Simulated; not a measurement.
**Li3ScF6 (Fm-3m): single point from an input typed as a dict**

The task is a single point from an input typed as a dict, for Li3ScF6 (Fm-3m).

Computed with the Python package of the program. Level of theory: DFT r2SCAN, plane waves, PAW.

### 1 Starting point

Symmetry: Fm-3m, No. 225, cubic system. The conventional cell has a = 7.944 Å, b = 7.944 Å, c = 7.944 Å, α = 90.00°, β = 90.00°, γ = 90.00°. Li (site symmetry -43m) has 12 F at 2.81 Å as nearest neighbours. Around Li (site symmetry m-3m) lie 6 F at 1.97 Å. Sc (site symmetry m-3m) has 6 F at 2.00 Å as nearest neighbours. F (site symmetry 4mm) is surrounded by 5 Li at 1.97 to 2.81 Å and 1 Sc at 2.00 Å.

No structure file is read: the coordinates are typed or built in the script.

### 2 The script

Contents of deck.py:

```python
"""Single point of Li3ScF6 through the engine session."""

import json
import warnings

import dft as az
import pandas as pd

warnings.simplefilter("ignore", az.DeckWarning)

config = {
    "crystal": {
        "lattice": [
            [0.0, 3.971899, 3.971899],
            [3.971899, 0.0, 3.971899],
            [3.971899, 3.971899, 0.0],
        ],
        "atoms": [
            {"symbol": "Li", "position": [0.25, 0.25, 0.25]},
            {"symbol": "Li", "position": [0.75, 0.75, 0.75]},
            {"symbol": "Li", "position": [0.5, 0.5, 0.5]},
            {"symbol": "Sc", "position": [0.0, 0.0, 0.0]},
            {"symbol": "F", "position": [0.252065, 0.252065, 0.747935]},
            {"symbol": "F", "position": [0.252065, 0.747935, 0.747935]},
            {"symbol": "F", "position": [0.747935, 0.747935, 0.252065]},
            {"symbol": "F", "position": [0.252065, 0.747935, 0.252065]},
            {"symbol": "F", "position": [0.747935, 0.252065, 0.747935]},
            {"symbol": "F", "position": [0.747935, 0.252065, 0.252065]},
        ],
    },
    "kpoints": {"mp_grid": {"grid": [4, 4, 4]}},
    "hamiltonian": {"xc": "r2scan"},
    "scf": {"occupations": {"method": "fixed"}},
    "basis": {"ecutwfc": "21 Ha"},
    "output": {"forces": True},
}

planned = az.Session.from_dict(config).plan(threads=1, pin="off")
res = planned.execute()
data = res.report

for key in ("converged", "n_iterations", "n_electrons", "n_kpoints", "n_pw", "n_symmetry_ops", "free_energy_ev", "fermi_energy_ev"):
    print(f"{key:18s} {data[key]}")

# forces in eV per angstrom
table = pd.DataFrame(data["forces_ev_ang"], columns=["fx", "fy", "fz"])
table.insert(0, "atom", [site["symbol"] for site in data["lattice"]["sites"]])
print(table.round(4).to_string())

keep = ["free_energy_ev", "energy_sigma0_ev", "fermi_energy_ev", "n_iterations", "converged", "magnetization_mub", "n_kpoints"]
with open("li3scf6.json", "w") as handle:
    json.dump({key: data[key] for key in keep}, handle, indent=1)

used = data["setup"]
print("cutoffs (eV):", used["ecut_ev"], used["ecutrho_ev"], " FFT grid:", used["fft_dense"])
print("cell volume {:.3f} A^3, {} symmetry operations".format(used["cell_volume_ang3"], used["n_sym_ops"]))
```

### 3 Running it

The run is started by

```sh
$ python deck.py
```

Log:

```text
converged          True
n_iterations       7
n_electrons        62.0
n_kpoints          8
n_pw               3839
n_symmetry_ops     48
free_energy_ev     -7630.622805985125
fermi_energy_ev    -0.1056476196317998
  atom      fx      fy      fz
0   Li  0.0000  0.0000 -0.0000
1   Li -0.0000 -0.0000  0.0000
2   Li  0.0000 -0.0000  0.0000
3   Sc -0.0000  0.0000 -0.0000
4    F -0.0000 -0.0000 -0.1365
5    F  0.1365  0.0000 -0.0000
6    F  0.0000  0.0000  0.1365
7    F  0.0000 -0.1365 -0.0000
8    F -0.0000  0.1365 -0.0000
9    F -0.1365 -0.0000 -0.0000
cutoffs (eV): 571.4391111657479 2285.7564446629917  FFT grid: [45, 45, 45]
cell volume 125.321 A^3, 48 symmetry operations
```

Run time: 5.4 s. Hardware: 1 thread of Arm Neoverse V2, shared host; peak memory 0.9 GiB.

File li3scf6.json afterwards:

```json
{
 "free_energy_ev": -7630.622805985125,
 "energy_sigma0_ev": -7630.622805985125,
 "fermi_energy_ev": -0.1056476196317998,
 "n_iterations": 7,
 "converged": true,
 "magnetization_mub": 0.0,
 "n_kpoints": 8
}
```

Lines on the test bed's own set-up are left out of the output.

### 4 The run's own record

From the engine's report, whether the script printed it or not:

```
                                                                  item        value
                                                     SCF cycles in all            7
                                                       k-points solved            8
                                                           plane waves         3839
                                                                 bands           41
                                                     valence electrons           62
                                                      free energy (eV)  -7630.62281
                                                      Fermi level (eV)       -0.106
lowest empty less highest filled level on the mesh, by band count (eV)        6.789
```

### 5 Again, from the shell

Run from a file, the same calculation prints its log.

Contents of input.yaml:

```yaml
crystal:
  lattice:
    - [0.0, 3.971899, 3.971899]
    - [3.971899, 0.0, 3.971899]
    - [3.971899, 3.971899, 0.0]
  atoms:
    - { symbol: Li, position: [0.25, 0.25, 0.25] }
    - { symbol: Li, position: [0.75, 0.75, 0.75] }
    - { symbol: Li, position: [0.5, 0.5, 0.5] }
    - { symbol: Sc, position: [0.0, 0.0, 0.0] }
    - { symbol: F, position: [0.252065, 0.252065, 0.747935] }
    - { symbol: F, position: [0.252065, 0.747935, 0.747935] }
    - { symbol: F, position: [0.747935, 0.747935, 0.252065] }
    - { symbol: F, position: [0.252065, 0.747935, 0.252065] }
    - { symbol: F, position: [0.747935, 0.252065, 0.747935] }
    - { symbol: F, position: [0.747935, 0.252065, 0.252065] }
kpoints:
  mp_grid: { grid: [4, 4, 4] }
hamiltonian:
  xc: r2scan
scf:
  occupations: { method: fixed }
basis:
  ecutwfc: "21 Ha"
output:
  forces: true
```

The run is started by

```sh
$ dft run input.yaml --threads 1 --pin off --max-ram 3072MiB --backend cpu --events-out ev --progress --plain --runs-dir out
```

Log (excerpt; [...] marks lines left out):

```text
Warning: RAYON_NUM_THREADS=1 ignored (pool sized by the plan → 1); use --threads N
[...]
Pseudopotentials: kind: paw
Pseudopotential: Li, paw, valence charge 3, recommended cutoff 500 eV (meta_gga), Li.paw
Pseudopotential: Sc, paw, valence charge 11, recommended cutoff 500 eV (meta_gga), Sc.paw
Pseudopotential: F, paw, valence charge 7, recommended cutoff 500 eV (meta_gga), F.paw
Functional definition: r2SCAN
[...]
Crystal: 10 atoms, lattice volume = 125.321 Å³
Basis set: ecut = 571.4391111657479 eV, 3839 PW (Γ), exchange–correlation on 180×180×180 points (64 copies of the dense FFT grid, shifted against one another)
Bands: 41, of which v1, the nominal top of the filled ones, is band 31 counted from 1 (30 counted from 0)
Symmetry: 48 space group operations
Space group: Fm-3m (ITA 225), of the structure as read, at distance tolerance 5.0e-5 Å
k-points: 8 of 64
[...]
SCF iter   1: F=—  HF=-7630.469978 eV  |F-HF|=—  |Δ(HF+E_count)|=         —  Δρ=1.15e-2  dr2=1.68e-1  dr2_τ=2.17e-1  ethr=1.77e-3  ⟨swp⟩=4.0  Hψ=1041  notcnv=0  defer=49
[...]
SCF iter   7: F=-7630.622806 eV  HF=-7630.622806 eV  |F-HF|=1.41e-9  |Δ(HF+E_count)|=   1.20e-7  Δρ=1.83e-6  dr2=3.26e-9  dr2_τ=3.55e-10  ethr=2.02e-10  ⟨swp⟩=3.5  Hψ=857  notcnv=0
[...]
SCF converged after 7 iterations
Free energy (F): -7630.622806 eV
[...]
E sigma→0 (E₀):  -7630.622806 eV
Fermi energy:    -0.105648 eV
[...]
--- Forces (eV/Å), atoms counted from 1 ---
  atom   1  Li    -0.00000000     0.00000000    -0.00000000
  atom   2  Li    -0.00000000     0.00000000    -0.00000000
  atom   3  Li     0.00000000    -0.00000000    -0.00000000
  atom   4  Sc    -0.00000000     0.00000000     0.00000000
  atom   5  F      0.00000000     0.00000000    -0.13651049
  atom   6  F      0.13651049     0.00000000    -0.00000000
  atom   7  F      0.00000000    -0.00000000     0.13651049
  atom   8  F      0.00000000    -0.13651049    -0.00000000
[...]
```

It took 4.9 s on 1 thread of Arm Neoverse V2, shared host; peak memory 0.78 GiB.

Script and command line differ by 0.000 meV in the energy.

### 6 What came out

| quantity | value |
| --- | --- |
| free energy | -7630.6228 eV (-763.0623 eV/atom) |
| gap on the mesh | 6.79 eV |
| largest force | 0.137 eV/Å |

What this shows: On the mesh the gap is 6.79 eV; the true edges may lie between its points. Semilocal functionals usually give gaps below the measured ones. Forces reach 0.14 eV/Å, so the atoms aren't at rest. Reading the output:
- No spin polarisation was allowed.
- The Fermi level of a run with fixed occupations marks the highest occupied state on its mesh, not mid-gap.
- An absolute Fermi energy rests on an arbitrary zero of the periodic potential and has no direct meaning.
- This cell is a computed structure, which may not be the phase found in nature.
